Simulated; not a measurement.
**Al3Cu2: how settings move the results**

The task, for Al3Cu2: see how the length of the Broyden history moves the results, then see how the mixing preconditioner moves the results.

Program: an electronic-structure code. Level of theory: DFT r2SCAN, scalar-relativistic, plane waves, PAW. These are calculated values, not measurements.

2 further runs of the same task are left out: 1 that didn't finish, 1 set aside as unsound or not needed. Runs told in other sessions of the task aren't counted.

### Step 1. The structure to begin with

Symmetry: P-3m1, No. 164, trigonal system. Conventional cell: a = 4.092 Å, b = 4.092 Å, c = 4.993 Å, α = 90.00°, β = 90.00°, γ = 120.00°. Al (site symmetry -3m) is surrounded by 6 Cu at 2.49 Å. Around Al (site symmetry 3m) lie 5 Cu at 2.44 to 2.55 Å and 3 Al at 2.80 Å. Cu (site symmetry 3m) has 8 Al at 2.44 to 2.55 Å in its first shell of neighbours.

Structure file:

```cif
data_structure
_symmetry_space_group_name_H-M 'P 1'
_symmetry_Int_Tables_number 1
_cell_length_a 4.0920
_cell_length_b 4.0920
_cell_length_c 4.9928
_cell_angle_alpha 90.000
_cell_angle_beta 90.000
_cell_angle_gamma 120.000
_cell_volume 72.40
loop_
_atom_site_label
_atom_site_type_symbol
_atom_site_fract_x
_atom_site_fract_y
_atom_site_fract_z
_atom_site_occupancy
Al1 Al 0.00000 0.00000 0.00000 1
Al2 Al 0.33333 0.66667 0.34993 1
Al3 Al 0.66667 0.33333 0.65007 1
Cu1 Cu 0.33333 0.66667 0.83951 1
Cu2 Cu 0.66667 0.33333 0.16049 1
```

Source of the structure: the Materials Project (structure only). It is taken as it stands there.

### Step 2. The base input

File input.yaml:

```yaml
crystal:
  lattice:
    - [4.0919516368, 0.0, 0.0]
    - [-2.0459758184, 3.5437340685, 0.0]
    - [0.0, 0.0, 4.9927787]
  atoms:
    - { symbol: Al, position: [0.0, 0.0, 0.0] }
    - { symbol: Al, position: [0.33333333, 0.66666667, 0.34992535] }
    - { symbol: Al, position: [0.66666667, 0.33333333, 0.65007465] }
    - { symbol: Cu, position: [0.33333333, 0.66666667, 0.83951213] }
    - { symbol: Cu, position: [0.66666667, 0.33333333, 0.16048787] }
basis:
  ecutwfc: 500
kpoints:
  mp_grid: { grid: [12, 12, 8] }
hamiltonian:
  xc: r2scan
scf:
  occupations: { method: gaussian, width: 0.1 }
output:
  forces: true
  stress: true
  eigenvalues: true
  populations: true
  write_density: true
  write_potential: true
  elf: true
  volumetric_format: npy
```


### Step 3. Length of the Broyden history set to 2

File input.yaml:

```yaml
crystal:
  lattice:
    - [4.0919516368, 0.0, 0.0]
    - [-2.0459758184, 3.5437340685, 0.0]
    - [0.0, 0.0, 4.9927787]
  atoms:
    - { symbol: Al, position: [0.0, 0.0, 0.0] }
    - { symbol: Al, position: [0.3333333333, 0.6666666667, 0.34992535] }
    - { symbol: Al, position: [0.6666666667, 0.3333333333, 0.65007465] }
    - { symbol: Cu, position: [0.3333333333, 0.6666666667, 0.83951213] }
    - { symbol: Cu, position: [0.6666666667, 0.3333333333, 0.16048787] }
basis:
  ecutwfc: 500
kpoints:
  mp_grid: { grid: [12, 12, 8] }
hamiltonian:
  xc: r2scan
scf:
  occupations: { method: gaussian, width: 0.1 }
  mixing: { ndim: 2, algorithm: broyden }
  max_iter: 120
  lower_state_search: "off"
  initial_density: { chi_scale: 0, normalization: atom }
output:
  forces: true
  stress: true
  eigenvalues: true
```

Run with:

```sh
$ dft run input.yaml --threads 1 --pin off --max-ram 2560MiB --backend cpu --events-out ev --progress --plain --runs-dir out
```

The log of the run, shortened:

```text
Warning: RAYON_NUM_THREADS=1 ignored (pool sized by the plan → 1); use --threads N
[...]
Pseudopotentials: kind: paw
Pseudopotential: Al, paw, valence charge 3, recommended cutoff 500 eV (meta_gga), Al.paw
Pseudopotential: Cu, paw, valence charge 19, recommended cutoff 500 eV (meta_gga), Cu.paw
Functional definition: r2SCAN
[...]
Crystal: 5 atoms, lattice volume = 72.399 Å³
Basis set: ecut = 500 eV, 1861 PW (Γ), exchange–correlation on 120×120×160 points (64 copies of the dense FFT grid, shifted against one another)
Bands: 29, of which v1, the nominal top of the filled ones, is band 24 counted from 1 (23 counted from 0)
Symmetry: 12 space group operations
Space group: P-3m1 (ITA 164), of the structure as read, at distance tolerance 4.2e-5 Å
k-points: 131 of 1152
[...]
SCF iter   1: F=-14866.383856 eV  HF=-14887.531452 eV  |F-HF|=2.11e1  |Δ(HF+E_count)|=         —  Δρ=2.20e-1  dr2=2.43e1  dr2_τ=7.77e-2  ethr=3.10e-3  ⟨swp⟩=6.3  Hψ=17494  notcnv=0
[...]
SCF iter  14: F=-14884.674824 eV  HF=-14884.674824 eV  |F-HF|=2.35e-8  |Δ(HF+E_count)|=   7.48e-9  Δρ=1.08e-5  dr2=9.74e-8  dr2_τ=1.09e-9  ethr=2.13e-10  ⟨swp⟩=9.0  Hψ=15901  notcnv=0
[...]
SCF converged after 14 iterations
Stability not checked: this state was not tested for a lower state beside it, because the mixer in use, unlike msr1, does not test its closes by its own steps (another_mixer; see scf.mixing.algorithm and scf.lower_state_search)
Free energy (F): -14884.674824 eV
[...]
E sigma→0 (E₀):  -14884.671849 eV
Entropy (-TS):   -0.005950 eV (-1.190 meV/atom)
Fermi energy:    11.320153 eV
[...]
--- Forces (eV/Å), atoms counted from 1 ---
  atom   1  Al    -0.00000000     0.00000000     0.00000000
  atom   2  Al     0.00000000    -0.00000000     0.00207212
  atom   3  Al     0.00000000     0.00000000    -0.00207212
  atom   4  Cu    -0.00000000    -0.00000000     0.01726368
  atom   5  Cu     0.00000000     0.00000000    -0.01726368
[...]
--- Stress (GPa, compression-positive) ---
        0.705105      -0.000000      -0.000000
        0.000000       0.705105       0.000000
       -0.000000       0.000000       0.087229
  P = ⅓ Tr σ = 0.4991 GPa (4.991 kbar)
--- Band table (eV; the first three rows and the last of 131) ---
[...]
```

Wall time 1.8 min (1 thread of Intel Xeon at 2.50GHz (Skylake/Cascade Lake), shared host); peak memory 0.67 GiB.

Read-out: -2976.9344 eV/atom at zero smearing, pressure 0.50 GPa, largest force 0.017 eV/Å and no gap on the mesh.

### Step 4. Length of the Broyden history set to 3

Changes to input.yaml since step 3:

```diff
@@ -19,3 +19,3 @@
   occupations: { method: gaussian, width: 0.1 }
-  mixing: { ndim: 2, algorithm: broyden }
+  mixing: { ndim: 3, algorithm: broyden }
   max_iter: 120
```

Run with:

```sh
$ dft run input.yaml --threads 1 --pin off --max-ram 2560MiB --backend cpu --events-out ev --progress --plain --runs-dir out
```

The log of the run, shortened:

```text
Warning: RAYON_NUM_THREADS=1 ignored (pool sized by the plan → 1); use --threads N
[...]
[... 4 set-up lines as earlier in the session ...]
[...]
Crystal: 5 atoms, lattice volume = 72.399 Å³
Basis set: ecut = 500 eV, 1861 PW (Γ), exchange–correlation on 120×120×160 points (64 copies of the dense FFT grid, shifted against one another)
Bands: 29, of which v1, the nominal top of the filled ones, is band 24 counted from 1 (23 counted from 0)
[... 2 set-up lines as earlier in the session ...]
k-points: 131 of 1152
[...]
SCF converged after 13 iterations
Stability not checked: this state was not tested for a lower state beside it, because the mixer in use, unlike msr1, does not test its closes by its own steps (another_mixer; see scf.mixing.algorithm and scf.lower_state_search)
Free energy (F): -14884.674824 eV
[...]
E sigma→0 (E₀):  -14884.671849 eV
Entropy (-TS):   -0.005950 eV (-1.190 meV/atom)
Fermi energy:    11.320143 eV
[...]
--- Forces (eV/Å), atoms counted from 1 ---
  atom   1  Al     0.00000000    -0.00000000     0.00000000
  atom   2  Al     0.00000000    -0.00000000     0.00209859
  atom   3  Al     0.00000000     0.00000000    -0.00209859
  atom   4  Cu     0.00000000    -0.00000000     0.01716939
  atom   5  Cu     0.00000000     0.00000000    -0.01716939
[...]
--- Stress (GPa, compression-positive) ---
        0.705163       0.000000      -0.000000
        0.000000       0.705163      -0.000000
       -0.000000       0.000000       0.087325
  P = ⅓ Tr σ = 0.4992 GPa (4.992 kbar)
--- Band table (eV; the first three rows and the last of 131) ---
[...]
```

Run time: 1.8 min. Hardware: 1 thread of Intel Xeon at 2.50GHz (Skylake/Cascade Lake), shared host; peak memory 0.68 GiB.

This run gives -2976.9344 eV/atom at zero smearing, pressure 0.50 GPa, largest force 0.017 eV/Å and no gap on the mesh.

### Step 5. Length of the Broyden history set to 8

Changes to input.yaml since step 4:

```diff
@@ -19,3 +19,3 @@
   occupations: { method: gaussian, width: 0.1 }
-  mixing: { ndim: 3, algorithm: broyden }
+  mixing: { ndim: 8, algorithm: broyden }
   max_iter: 120
```

Run with:

```sh
$ dft run input.yaml --threads 1 --pin off --max-ram 2560MiB --backend cpu --events-out ev --progress --plain --runs-dir out
```

The log of the run, shortened:

```text
Warning: RAYON_NUM_THREADS=1 ignored (pool sized by the plan → 1); use --threads N
[...]
[... 4 set-up lines as earlier in the session ...]
[...]
Crystal: 5 atoms, lattice volume = 72.399 Å³
Basis set: ecut = 500 eV, 1861 PW (Γ), exchange–correlation on 120×120×160 points (64 copies of the dense FFT grid, shifted against one another)
Bands: 29, of which v1, the nominal top of the filled ones, is band 24 counted from 1 (23 counted from 0)
[... 2 set-up lines as earlier in the session ...]
k-points: 131 of 1152
[...]
SCF converged after 13 iterations
Stability not checked: this state was not tested for a lower state beside it, because the mixer in use, unlike msr1, does not test its closes by its own steps (another_mixer; see scf.mixing.algorithm and scf.lower_state_search)
Free energy (F): -14884.674824 eV
[...]
E sigma→0 (E₀):  -14884.671849 eV
Entropy (-TS):   -0.005950 eV (-1.190 meV/atom)
Fermi energy:    11.320161 eV
[...]
--- Forces (eV/Å), atoms counted from 1 ---
  atom   1  Al    -0.00000000    -0.00000000     0.00000000
  atom   2  Al     0.00000000    -0.00000000     0.00208429
  atom   3  Al     0.00000000     0.00000000    -0.00208429
  atom   4  Cu     0.00000000    -0.00000000     0.01716780
  atom   5  Cu    -0.00000000     0.00000000    -0.01716780
[...]
--- Stress (GPa, compression-positive) ---
        0.704814      -0.000000      -0.000000
        0.000000       0.704814      -0.000000
       -0.000000       0.000000       0.086997
  P = ⅓ Tr σ = 0.4989 GPa (4.989 kbar)
--- Band table (eV; the first three rows and the last of 131) ---
[...]
```

It took 1.8 min on 1 thread of Intel Xeon at 2.50GHz (Skylake/Cascade Lake), shared host; peak memory 0.68 GiB.

This run gives -2976.9344 eV/atom at zero smearing, pressure 0.50 GPa, largest force 0.017 eV/Å and no gap on the mesh.

### Step 6. Length of the Broyden history set to 16

Changes to input.yaml since step 5:

```diff
@@ -19,3 +19,3 @@
   occupations: { method: gaussian, width: 0.1 }
-  mixing: { ndim: 8, algorithm: broyden }
+  mixing: { ndim: 16, algorithm: broyden }
   max_iter: 120
```

Run with:

```sh
$ dft run input.yaml --threads 1 --pin off --max-ram 2560MiB --backend cpu --events-out ev --progress --plain --runs-dir out
```

The log of the run, shortened:

```text
Warning: RAYON_NUM_THREADS=1 ignored (pool sized by the plan → 1); use --threads N
[...]
[... 4 set-up lines as earlier in the session ...]
[...]
Crystal: 5 atoms, lattice volume = 72.399 Å³
Basis set: ecut = 500 eV, 1861 PW (Γ), exchange–correlation on 120×120×160 points (64 copies of the dense FFT grid, shifted against one another)
Bands: 29, of which v1, the nominal top of the filled ones, is band 24 counted from 1 (23 counted from 0)
[... 2 set-up lines as earlier in the session ...]
k-points: 131 of 1152
[...]
SCF converged after 13 iterations
Stability not checked: this state was not tested for a lower state beside it, because the mixer in use, unlike msr1, does not test its closes by its own steps (another_mixer; see scf.mixing.algorithm and scf.lower_state_search)
Free energy (F): -14884.674824 eV
[...]
E sigma→0 (E₀):  -14884.671849 eV
Entropy (-TS):   -0.005950 eV (-1.190 meV/atom)
Fermi energy:    11.320177 eV
[...]
--- Forces (eV/Å), atoms counted from 1 ---
  atom   1  Al     0.00000000    -0.00000000     0.00000000
  atom   2  Al     0.00000000    -0.00000000     0.00208056
  atom   3  Al     0.00000000     0.00000000    -0.00208056
  atom   4  Cu     0.00000000    -0.00000000     0.01715375
  atom   5  Cu     0.00000000     0.00000000    -0.01715375
[...]
--- Stress (GPa, compression-positive) ---
        0.704597       0.000000      -0.000000
        0.000000       0.704597      -0.000000
       -0.000000       0.000000       0.086764
  P = ⅓ Tr σ = 0.4987 GPa (4.987 kbar)
--- Band table (eV; the first three rows and the last of 131) ---
[...]
```

Wall time 1.7 min (1 thread of Intel Xeon at 2.50GHz (Skylake/Cascade Lake), shared host); peak memory 0.69 GiB.

Read-out: -2976.9344 eV/atom at zero smearing, pressure 0.50 GPa, largest force 0.017 eV/Å and no gap on the mesh.

(Continued in part 2 of 2.)
